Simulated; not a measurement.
# TaH (singlet): correlated methods under varied settings at distance Ta1–H2 = 5.972 Å

What do other methods and options give for TaH (singlet) at this geometry, and how long do they take?

Computed with an electronic-structure code, Gaussian basis. Level: the settings change from run to run.

24 further runs of the same task are left out: 2 for a known fault of the program, 18 that didn't finish, 4 set aside as unsound or not needed.

### 1 The geometry

The geometry derives from a PBE0/def2-TZVP stationary point (not a proven minimum). One bond is set to the value named and the two fragments are kept rigid. No spin-orbit coupling is included. Elements past krypton take def2 core potentials.

2 atoms, charge 0, spin multiplicity 1.

Atoms are counted from 1 here; the program's logs count them from 0.

No contacts short enough for the rule that draws bonds.

### 2 MP2 on UHF/def2-SVPD

in.yaml reads:

```yaml
crystal:
  periodic: [false, false, false]
  atoms:
    - {symbol: Ta, position_ang: [0.000000, 0.000000, 0.000000]}
    - {symbol: H, position_ang: [0.000000, 0.000000, 5.972000]}
basis:
  gaussian: {orbitals: def2-SVPD}
magnetization: {spin_polarized: true, initial_magnetization: 0}
correlation: {method: mp2, electrons: outside_noble_gas}
```

Started as:

```sh
dft run in.yaml --threads 1 --pin off --events-out ev --progress --plain --max-ram 2393MiB
```

Log, shortened:

```text
Functional definition: HF
  name "HF"
  cite "Fock, Z. Phys. 61, 126 (1930) doi:10.1007/BF01340294"
  parent pbe
[...]
399 factors; integrals over basis functions are off by at most 2.8e-4 eV
[...]
mean field -1544.28929993 eV, -56.7515850154 hartree, gradient 2.8e-10 eV, S^2 2.237644; 47 other end points of the search recorded, 0 dependent functions left out
4 core orbitals not correlated: weight in the atoms' cores, before any rotation towards them, 0.999 or more for the frozen orbitals, at most 0.000 for the correlated occupied ones
reference -1544.28929993 eV, -56.7515850154 hartree; 3, 3 occupied and 36, 36 virtual orbitals, 399 factors
second order -1.52712957 eV of doubles, -0.00000000 eV of singles
Total energy: -1545.81642950 eV, -56.8077059921 hartree
```

Run time: 17 s. Hardware: 1 thread of Arm Neoverse V2, shared host.

From the report: ⟨S²⟩ of the determinant 2.238 (pure singlet: 0.00). The determinant is far from a pure spin state, so its energy mixes those of several spin states (harmless only where they are near-degenerate, as at dissociation).

### 3 CCSD(T) on RHF/def2-SVPD

in.yaml reads:

```yaml
crystal:
  periodic: [false, false, false]
  atoms:
    - {symbol: Ta, position_ang: [0.000000, 0.000000, 0.000000]}
    - {symbol: H, position_ang: [0.000000, 0.000000, 5.972000]}
basis:
  gaussian: {orbitals: def2-SVPD}
magnetization: {spin_polarized: false}
correlation: {method: ccsd_t, electrons: outside_noble_gas, diis_vectors: 1}
```

The command is unchanged.

Log, shortened:

```text
Functional definition: HF
  name "HF"
  cite "Fock, Z. Phys. 61, 126 (1930) doi:10.1007/BF01340294"
  parent pbe
[...]
399 factors; integrals over basis functions are off by at most 2.8e-4 eV
[...]
mean field -1538.50019891 eV, -56.5388394771 hartree, gradient 3.0e-10 eV, S^2 0.000000; 31 other end points of the search recorded, 0 dependent functions left out; unrestricted orbitals would lower it
[...]
determinant -1538.50019891 eV, -56.5388394771 hartree, with singles and doubles -1543.73766986 eV, -56.7313129843 hartree
determinant -1538.50009505 eV, -56.5388356603 hartree, with singles and doubles -1543.73297679 eV, -56.7311405173 hartree
determinant -1538.44640116 eV, -56.5368624460 hartree, with singles and doubles -1543.75370135 eV, -56.7319021308 hartree
determinant -1538.39065407 eV, -56.5348137785 hartree, with singles and doubles -1543.80114573 eV, -56.7336456795 hartree
[...]
determinant -1538.44640116 eV, -56.5368624460 hartree, with singles and doubles -1543.75370148 eV, -56.7319021356 hartree
determinant -1538.44640116 eV, -56.5368624460 hartree, with singles and doubles -1545.35177984 eV, -56.7906304320 hartree
unrestricted determinant -1544.28926992 eV, -56.7515839128 hartree, S^2 2.2376
4 core orbitals not correlated: weight in the atoms' cores, before any rotation towards them, 1.000 or more for the frozen orbitals, at most 0.000 for the correlated occupied ones
reference -1538.44640116 eV, -56.5368624460 hartree; 3, 3 occupied and 36, 36 virtual orbitals, 399 factors
second order -5.54484510 eV of doubles, -0.00000000 eV of singles
cycle   1  -3.37585828 eV  change    -1.1e0 eV  update   1.8e-1
[...]
cycle  77  -6.90536872 eV  change    1.2e-6 eV  update   2.0e-6
perturbative correction -2.26438451 eV, -0.0832145958 hartree
WARN: the results are in doubt because among natural orbitals full CI differs from the method by +0.294 eV
Total energy: -1547.61615438 eV, -56.8738446617 hartree
In doubt: among natural orbitals full CI differs from the method by +0.294 eV
```

Wall time 7 s (1 thread of Arm Neoverse V2, shared host).

From the report: correlation -9.1698 eV; T1 0.240; largest double amplitude 1.22. The program marks this result as in doubt; its last lines say why.

### 4 BCCD(T) on UHF/def2-SVP

in.yaml reads:

```yaml
crystal:
  periodic: [false, false, false]
  atoms:
    - {symbol: Ta, position_ang: [0.000000, 0.000000, 0.000000]}
    - {symbol: H, position_ang: [0.000000, 0.000000, 5.972000]}
basis:
  gaussian: {orbitals: def2-SVP}
magnetization: {spin_polarized: true, initial_magnetization: 0}
hamiltonian: {pseudopotentials: {relativity: none}}
correlation: {method: bccd_t, electrons: outside_noble_gas}
scf: {omitted_lower_state_checks: [cluster_reference]}
output: {forces: true}
```

The command is unchanged.

Log, shortened:

```text
Functional definition: HF
  name "HF"
  cite "Fock, Z. Phys. 61, 126 (1930) doi:10.1007/BF01340294"
  parent pbe
[...]
368 factors; integrals over basis functions are off by at most 2.7e-4 eV
[...]
mean field -1544.28903857 eV, -56.7515754106 hartree, gradient 1.2e-10 eV, S^2 2.237530; 42 other end points of the search recorded, 0 dependent functions left out
4 core orbitals not correlated: weight in the atoms' cores, before any rotation towards them, 0.999 or more for the frozen orbitals, at most 0.000 for the correlated occupied ones
reference -1544.28903857 eV, -56.7515754106 hartree; 3, 3 occupied and 30, 30 virtual orbitals, 368 factors
second order -1.41313886 eV of doubles, -0.00000000 eV of singles
cycle   1  -1.67683239 eV  change   -2.6e-1 eV  update   6.2e-2
[...]
cycle  34  -2.08215546 eV  change   7.5e-10 eV  update  7.4e-10
perturbative correction -0.20026917 eV, -0.0073597563 hartree
WARN: the results are in doubt because among natural orbitals the method converges to other amplitudes
[...]
Total energy: -1546.57146320 eV, -56.8354529687 hartree
Atom 0 at     0.000000     0.000000     0.000000 Å, force     0.000000     0.000000     0.000698 eV/Å
Atom 1 at     0.000000     0.000000     5.972000 Å, force     0.000000     0.000000    -0.000698 eV/Å
Dipole moment:     0.000000    -0.000000     0.000635 e Å
In doubt: among natural orbitals the method converges to other amplitudes
Checks for a lower state left out: cluster_reference
```

It took 9.5 s on 1 thread of Arm Neoverse V2, shared host.

From the report: ⟨S²⟩ of the determinant 2.238 (pure singlet: 0.00); correlation -2.2824 eV; largest double amplitude 0.30. The determinant is far from a pure spin state, so its energy mixes those of several spin states (harmless only where they are near-degenerate, as at dissociation). The program marks this result as in doubt; its last lines say why.

### 5 The runs in one table

 † marks a result that the program doubts.

```tsv
level	correlated	functions	energy (eV)	time
MP2 on UHF/def2-SVPD	outside noble gas	43	-1545.8164	17 s
CCSD(T) on RHF/def2-SVPD †	outside noble gas	43	-1547.6162	7 s
BCCD(T) on UHF/def2-SVP †	outside noble gas	37	-1546.5715	9.5 s
```

### 6 Summary of results

| quantity | value |
| --- | --- |
| runs | 3 |
| quickest | CCSD(T) on RHF/def2-SVPD †, 7 s |
| slowest | MP2 on UHF/def2-SVPD, 17 s |

What this shows: Total energies in different bases, with other cores or another treatment of relativity can't be set against each other. MP2 on UHF/def2-SVPD took 2 times as long as CCSD(T) on RHF/def2-SVPD †; the jobs differ in more than the method.
